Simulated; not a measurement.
# HgPt3 (Pm-3m): convergence with smearing width

Aim: find how far smearing width must go before the results for HgPt3 settle, at r2SCAN. This setting moves, with any that are tied to it; all else stays.

All numbers are computed with an electronic-structure code; they aren't measurements. Logs are shortened: lines on timing, memory, paths and dates and some standing lists are left out, and cuts for length are marked.

### 1 Starting point

The structure is cubic, space group Pm-3m (No. 221). The conventional cell has a = 4.073 Å, b = 4.073 Å, c = 4.073 Å, α = 90.00°, β = 90.00°, γ = 90.00°. Hg (site symmetry m-3m) has 12 Pt at 2.88 Å as nearest neighbours. Around Pt (site symmetry 4/mmm) lie 4 Hg at 2.88 Å and 8 Pt at 2.88 Å.

The cell comes from a database or a generator and needn't be the stable form of this composition.

### 2 With smearing width 0.3 eV

Input file input.yaml:

```yaml
crystal:
  lattice:
    - [4.07257, 0.0, 0.0]
    - [0.0, 4.07257, 0.0]
    - [0.0, 0.0, 4.07257]
  atoms:
    - { symbol: Hg, position: [0.0, 0.0, 0.0] }
    - { symbol: Pt, position: [0.5, 0.0, 0.5] }
    - { symbol: Pt, position: [0.5, 0.5, 0.0] }
    - { symbol: Pt, position: [0.0, 0.5, 0.5] }
hamiltonian:
  xc: r2scan
  pseudopotentials: { kind: nc, source: spms }
kpoints:
  mp_grid: { grid: [6, 6, 6] }
scf:
  occupations: { method: fermi_dirac, width: 0.3 }
output:
  forces: true
  stress: true
  eigenvalues: true
```

Potentials or basis: SPMS NC.

The run is started by

```
> dft run input.yaml --threads 2 --pin off --max-ram 5632MiB --backend cpu --events-out ev --progress --plain --runs-dir out
```

Wall time 5.3 s (2 threads of Arm Neoverse V2, shared host); peak memory 0.48 GiB.

Results:

| Item | Value |
| --- | --- |
| Free energy | -15182.3745 eV |
| Pressure | -6.9 GPa |
| Band gap on the k mesh | none (metal or under the smearing width) |

### 3 With smearing width 0.2 eV

Edit input.yaml of step 2 so:

```diff
@@ -16,3 +16,3 @@
 scf:
-  occupations: { method: fermi_dirac, width: 0.3 }
+  occupations: { method: fermi_dirac, width: 0.2 }
 output:
```

Potentials or basis: SPMS NC.

The run is started by

```
> dft run input.yaml --threads 2 --pin off --max-ram 5632MiB --backend cpu --events-out ev --progress --plain --runs-dir out
```

Wall time 5.1 s (2 threads of Arm Neoverse V2, shared host); peak memory 0.48 GiB.

What came out:

* Free energy: -15182.1016 eV
* Pressure: -7.6 GPa
* Band gap on the k mesh: none (metal or under the smearing width)

### 4 With smearing width 0.15 eV

Edit input.yaml of step 3 so:

```diff
@@ -16,3 +16,3 @@
 scf:
-  occupations: { method: fermi_dirac, width: 0.2 }
+  occupations: { method: fermi_dirac, width: 0.15 }
 output:
```

The run is started by

```
> dft run input.yaml --threads 2 --pin off --max-ram 5632MiB --backend cpu --events-out ev --progress --plain --runs-dir out
```

Run time: 5.1 s. Hardware: 2 threads of Arm Neoverse V2, shared host; peak memory 0.48 GiB.

What came out:

```
Free energy            : -15181.9975 eV
Pressure               : -7.9 GPa
Band gap on the k mesh : none (metal or under the smearing width)
```

### 5 With smearing width 0.1 eV

Edit input.yaml of step 4 so:

```diff
@@ -16,3 +16,3 @@
 scf:
-  occupations: { method: fermi_dirac, width: 0.15 }
+  occupations: { method: fermi_dirac, width: 0.1 }
 output:
```

The run is started by

```
> dft run input.yaml --threads 2 --pin off --max-ram 5632MiB --backend cpu --events-out ev --progress --plain --runs-dir out
```

Run time: 4.9 s. Hardware: 2 threads of Arm Neoverse V2, shared host; peak memory 0.48 GiB.

What came out:

```
Free energy            : -15181.9159 eV
Pressure               : -8.1 GPa
Band gap on the k mesh : none (metal or under the smearing width)
```

### 6 With smearing width 0.05 eV

Edit input.yaml of step 5 so:

```diff
@@ -16,3 +16,3 @@
 scf:
-  occupations: { method: fermi_dirac, width: 0.1 }
+  occupations: { method: fermi_dirac, width: 0.05 }
 output:
```

Potentials or basis: SPMS NC.

The run is started by

```
> dft run input.yaml --threads 2 --pin off --max-ram 5632MiB --backend cpu --events-out ev --progress --plain --runs-dir out
```

It took 5 s on 2 threads of Arm Neoverse V2, shared host; peak memory 0.48 GiB.

The run converged. Its results:

```
Free energy            : -15181.8618 eV
Pressure               : -8.3 GPa
Band gap on the k mesh : none (metal or under the smearing width)
```

### 7 With smearing width 0.025 eV

Edit input.yaml of step 6 so:

```diff
@@ -16,3 +16,3 @@
 scf:
-  occupations: { method: fermi_dirac, width: 0.05 }
+  occupations: { method: fermi_dirac, width: 0.025 }
 output:
```

The run is started by

```
> dft run input.yaml --threads 2 --pin off --max-ram 5632MiB --backend cpu --events-out ev --progress --plain --runs-dir out
```

Wall time 5.2 s (2 threads of Arm Neoverse V2, shared host); peak memory 0.48 GiB.

The run converged. Its results:

```
Free energy            : -15181.8487 eV
Pressure               : -8.5 GPa
Band gap on the k mesh : none (metal or under the smearing width)
```

### 8 With smearing width 0.01 eV

Edit input.yaml of step 7 so:

```diff
@@ -16,3 +16,3 @@
 scf:
-  occupations: { method: fermi_dirac, width: 0.025 }
+  occupations: { method: fermi_dirac, width: 0.01 }
 output:
```

The run is started by

```
> dft run input.yaml --threads 2 --pin off --max-ram 5632MiB --backend cpu --events-out ev --progress --plain --runs-dir out
```

Wall time 5.2 s (2 threads of Arm Neoverse V2, shared host); peak memory 0.48 GiB.

The run converged. Its results:

```
Free energy            : -15181.8454 eV
Pressure               : -8.5 GPa
Band gap on the k mesh : none (metal or under the smearing width)
```

### 9 With smearing width 0.005 eV

Edit input.yaml of step 8 so:

```diff
@@ -16,3 +16,3 @@
 scf:
-  occupations: { method: fermi_dirac, width: 0.01 }
+  occupations: { method: fermi_dirac, width: 0.005 }
 output:
```

Potentials or basis: SPMS NC.

The run is started by

```
> dft run input.yaml --threads 2 --pin off --max-ram 5632MiB --backend cpu --events-out ev --progress --plain --runs-dir out
```

The program printed:

```text
Warning: hamiltonian.xc reads the kinetic-energy density τ on the library's norm-conserving files, and those of Hg, Pt were made for PBE. This build holds files of Hg, Pt that were made for r²SCAN, which a deck under this functional can read where it names no table (hamiltonian.pseudopotentials.accuracy or source), types no xc_functional and has no exact exchange, max_exx_coeff or level of output.embedding that keeps them out. To compare such runs, type hamiltonian.pseudopotentials: {kind: paw, frozen_core: stored} on both or, where PAW refuses one, {kind: nc, accuracy: standard}
Warning: RAYON_NUM_THREADS=2 ignored (pool sized by the plan → 2); use --threads N
Engine: dft, aarch64-unknown-linux-gnu
Pseudopotentials: kind: nc
Pseudopotential: Hg, nc, valence charge 20, recommended cutoff 625.861883657724 eV (normal), Hg.nc.paw
Pseudopotential: Pt, nc, valence charge 18, recommended cutoff 571.4391111657479 eV (normal), Pt.nc.paw
Functional definition: r2SCAN
  parameter k0 = 0.174
  parameter k1 = 0.065
  parameter a1 = 4.9479
  exchange = r2scan_x(k0 = k0, k1 = k1, a1 = a1)
  correlation = r2scan_c
Crystal: 4 atoms, lattice volume = 67.547 Å³
Basis set: ecut = 625.861883657724 eV, 2469 PW (Γ), exchange–correlation on 144×144×144 points (64 copies of the dense FFT grid, shifted against one another)
Bands: 45, of which v1, the nominal top of the filled ones, is band 37 counted from 1 (36 counted from 0)
Symmetry: 48 space group operations
Space group: Pm-3m (ITA 221), of the structure as read, at distance tolerance 4.1e-5 Å
k-points: 20 of 216
Non-local potential: Hg, projectors of the file, l = 0: 2, l = 1: 2, l = 2: 2, l = 3: 1
Non-local potential: Pt, projectors of the file, l = 0: 2, l = 1: 2, l = 2: 2, l = 3: 2
Initial density: superposition of atomic densities (chi_scale 0.1, normalization cell, long waves kept (reshape's long-wave potential 0.00 eV rms))
Initial wavefunctions: pseudopotential atomic-orbital guess
Functional: x = r2scan, c = r2scan; τ floored in thin density (d = 2e-4 eV/Å³)
SCF iter   1: F=—  HF=-15182.281235 eV  |F-HF|=—  |Δ(HF+E_count)|=         —  Δρ=7.44e-2  dr2=2.58e0  dr2_τ=1.08e0  ethr=3.10e-3  ⟨swp⟩=7.7  Hψ=3614  notcnv=0
preconditioner: auto → Resta (q_TF=auto, 2.770 Å⁻¹)  ε∞=9.3  [insulator: Δε(μ)=0.042 eV  Ē_g=10.169 eV  σ=0.005 eV  W_gap=0.61  n_scr=26 (ndim 8)  ℏωp=29.3 eV  f_vac=0.000  D(μ)=11.58/eV (n_scr^D=202)  ε∞_Penn≈9.3]
SCF iter   2: F=—  HF=-15181.807771 eV  |F-HF|=—  |Δ(HF+E_count)|=   4.73e-1  Δρ=2.98e-2  dr2=2.97e-1  dr2_τ=3.17e-1  ethr=3.10e-3  ⟨swp⟩=2.2  Hψ=1219  notcnv=0  defer=45
SCF iter   3: F=—  HF=-15181.832125 eV  |F-HF|=—  |Δ(HF+E_count)|=   2.44e-2  Δρ=8.96e-3  dr2=2.89e-2  dr2_τ=7.38e-3  ethr=4.01e-4  ⟨swp⟩=3.2  Hψ=1685  notcnv=0  defer=41
automatic band count: iteration 3 solves 44 bands in place of 45: the levels show a gap, and the empty bands left out lie too high to hold charge; the band table lists the bands solved (type scf.n_extra_bands for more)
SCF iter   4: F=—  HF=-15181.844371 eV  |F-HF|=—  |Δ(HF+E_count)|=   1.22e-2  Δρ=1.88e-3  dr2=1.25e-3  dr2_τ=4.51e-3  ethr=3.91e-5  ⟨swp⟩=7.8  Hψ=2766  notcnv=0  defer=45
automatic band count: iteration 4 solves 45 bands in place of 44: the levels no longer show a gap clear of their residuals, so the SCF keeps every band
SCF iter   5: F=—  HF=-15181.844600 eV  |F-HF|=—  |Δ(HF+E_count)|=   2.29e-4  Δρ=6.13e-4  dr2=9.48e-5  dr2_τ=5.00e-5  ethr=1.69e-6  ⟨swp⟩=2.2  Hψ=1599  notcnv=0  defer=45
SCF iter   6: F=—  HF=-15181.844759 eV  |F-HF|=—  |Δ(HF+E_count)|=   1.59e-4  Δρ=1.59e-4  dr2=1.49e-5  dr2_τ=8.97e-6  ethr=1.28e-7  ⟨swp⟩=2.0  Hψ=1631  notcnv=0  defer=45
SCF iter   7: F=—  HF=-15181.844768 eV  |F-HF|=—  |Δ(HF+E_count)|=   9.31e-6  Δρ=3.55e-5  dr2=5.29e-7  dr2_τ=1.33e-7  ethr=2.02e-8  ⟨swp⟩=2.0  Hψ=1269  notcnv=0  defer=45
SCF iter   8: F=-15181.844770 eV  HF=-15181.844769 eV  |F-HF|=3.98e-8  |Δ(HF+E_count)|=   1.11e-6  Δρ=7.17e-6  dr2=2.90e-8  dr2_τ=8.23e-9  ethr=1.35e-10  ⟨swp⟩=12.7  Hψ=4718  notcnv=0
SCF 1 converged in 8 iterations: F = -15181.844770 eV  dr2 = 2.90e-8
SCF converged after 8 iterations
Free energy (F): -15181.844770 eV
Harris-Foulkes:  -15181.844769 eV  (|F-HF|=3.98e-8)
Internal energy: -15181.844224 eV  (E = F + TS)
E sigma→0 (E₀):  -15181.844497 eV
Entropy (-TS):   -0.000546 eV (-0.136 meV/atom)
Fermi energy:    20.464195 eV
--- Per-component energies (eV) ---
  E_band       = -857.851762
  E_kinetic    = 4212.474728
  E_local      = -7748.207391  (includes V_loc(G=0)·N_el)
  E_nonlocal   = -359.878548
  E_hartree    = 2546.666909
  E_xc         = -2724.519257
  E_vxc        = -2179.150362  (∫ρ·V_xc dr)
  E_vtau       = 123.579043  (kinetic-family band-sum trace: ∫τ·v_τ [+ j·A + Jᵃ·Aᵃ] dr)
  E_ewald      = -11108.380665
  E_smearing   = -0.000546  (= −TS)
  E_closure    = 0.000000  (closes the sum)
  Σ components = -15181.844770   (vs F -15181.844770, Δ=0.00e0)
--- Forces (eV/Å), atoms counted from 1 ---
  atom   1  Hg    -0.00000000     0.00000000     0.00000000
  atom   2  Pt     0.00000000    -0.00000000    -0.00000000
  atom   3  Pt    -0.00000000    -0.00000000     0.00000000
  atom   4  Pt     0.00000000     0.00000000     0.00000000
  max |Σ_I F_I| component: 8.57e-29 eV/Å
--- Stress (GPa, compression-positive) ---
       -8.505504       0.000000       0.000000
        0.000000      -8.505504       0.000000
        0.000000       0.000000      -8.505504
  P = ⅓ Tr σ = -8.5055 GPa (-85.055 kbar)
--- Band table (eV; the first three rows and the last of 20) ---
  k-point 0: bands = ["-97.8060", "-80.5202", "-80.4999", "-80.4999", "-44.7087", "-44.7087", "-44.7087", "-33.4349", "-33.4349", "-33.4349", "-33.2719", "-33.2719", "-33.2719", "-33.2088", "-33.2088", "-33.2088", "10.4382", "12.3874", "12.3874", "12.7452", "12.7452", "12.7452", "14.2471", "16.1726", "16.1726", "16.1726", "17.1717", "17.1717", "19.2698", "19.2698", "19.2698", "19.7786", "19.7786", "20.5183", "20.9803", "20.9803", "20.9803", "21.9611", "21.9611", "21.9611", "26.1792", "27.7417", "27.7417", "31.0796", "31.0796"]
  k-point 1: bands = ["-97.8059", "-80.5190", "-80.5011", "-80.4999", "-44.7087", "-44.7086", "-44.7086", "-33.4271", "-33.4271", "-33.4210", "-33.2742", "-33.2742", "-33.2724", "-33.2243", "-33.2146", "-33.2146", "10.7787", "12.5113", "12.5311", "12.7986", "12.8578", "12.8578", "14.4426", "16.1027", "16.2805", "16.2805", "16.9005", "17.2863", "18.6630", "18.6630", "19.2263", "19.4306", "19.7174", "20.1289", "20.1289", "20.2623", "20.3609", "20.9810", "23.4139", "23.4139", "26.0942", "27.4585", "29.5365", "30.9006", "30.9006"]
  k-point 2: bands = ["-97.8059", "-80.5159", "-80.5042", "-80.4999", "-44.7087", "-44.7085", "-44.7085", "-33.4089", "-33.4089", "-33.3829", "-33.2816", "-33.2816", "-33.2734", "-33.2654", "-33.2259", "-33.2259", "11.7046", "12.7752", "12.8962", "12.9135", "13.1228", "13.1228", "14.8356", "15.9520", "15.9557", "16.4626", "16.4626", "17.6432", "17.8408", "17.8408", "18.2968", "18.9244", "19.1450", "19.2050", "19.2050", "19.3323", "19.8451", "20.9824", "25.3471", "25.5583", "25.5583", "26.9750", "29.6564", "29.6564", "31.0717"]
  k-point 19: bands = ["-97.8059", "-80.5067", "-80.5067", "-80.5067", "-44.7093", "-44.7093", "-44.7093", "-33.5295", "-33.3829", "-33.3829", "-33.3829", "-33.2487", "-33.2487", "-33.1944", "-33.1944", "-33.1944", "12.3178", "12.3178", "12.3178", "13.2420", "13.5231", "13.5231", "15.8239", "15.8239", "15.8239", "17.1790", "17.1790", "17.1790", "19.1169", "19.1169", "19.1169", "19.4829", "19.4829", "19.8369", "19.8369", "19.8369", "20.5260", "20.5771", "20.5771", "20.5771", "23.7925", "24.9462", "24.9462", "24.9462", "35.3384"]
```

It took 5.3 s on 2 threads of Arm Neoverse V2, shared host; peak memory 0.48 GiB.

Results:

| Item | Value |
| --- | --- |
| Free energy | -15181.8448 eV |
| Pressure | -8.5 GPa |
| Band gap on the k mesh | none (metal or under the smearing width) |

### 10 Summary

| smearing width | energy less the tightest run, at zero smearing (meV/atom) | pressure (GPa) | SCF cycles | CPU time (s) | peak memory (GiB) |
| --- | --- | --- | --- | --- | --- |
| 0.3 eV | -14.19 | -6.91 | 8 | 10 | 0.48 |
| 0.2 eV | -6.81 | -7.64 | 8 | 10 | 0.48 |
| 0.15 eV | -3.30 | -7.92 | 8 | 9.9 | 0.48 |
| 0.1 eV | -0.52 | -8.14 | 8 | 9.7 | 0.48 |
| 0.05 eV | 0.23 | -8.34 | 8 | 9.8 | 0.48 |
| 0.025 eV | -0.07 | -8.45 | 8 | 10 | 0.48 |
| 0.01 eV | -0.04 | -8.49 | 8 | 10 | 0.48 |
| 0.005 eV | 0.00 | -8.51 | 8 | 10 | 0.48 |

Against the tightest run, the energy stays within 1 meV/atom from 0.1 eV on; the pressure stays within 0.1 GPa from 0.025 eV on. Narrower smearing needs a denser k mesh, so at a fixed mesh the narrowest width isn't the most accurate. The tightest run that finished is the yardstick and may itself not be fully converged.

Caveats: the meta-GGA runs on potentials made for a GGA; the potentials were made for another functional, which shifts forces and pressure.
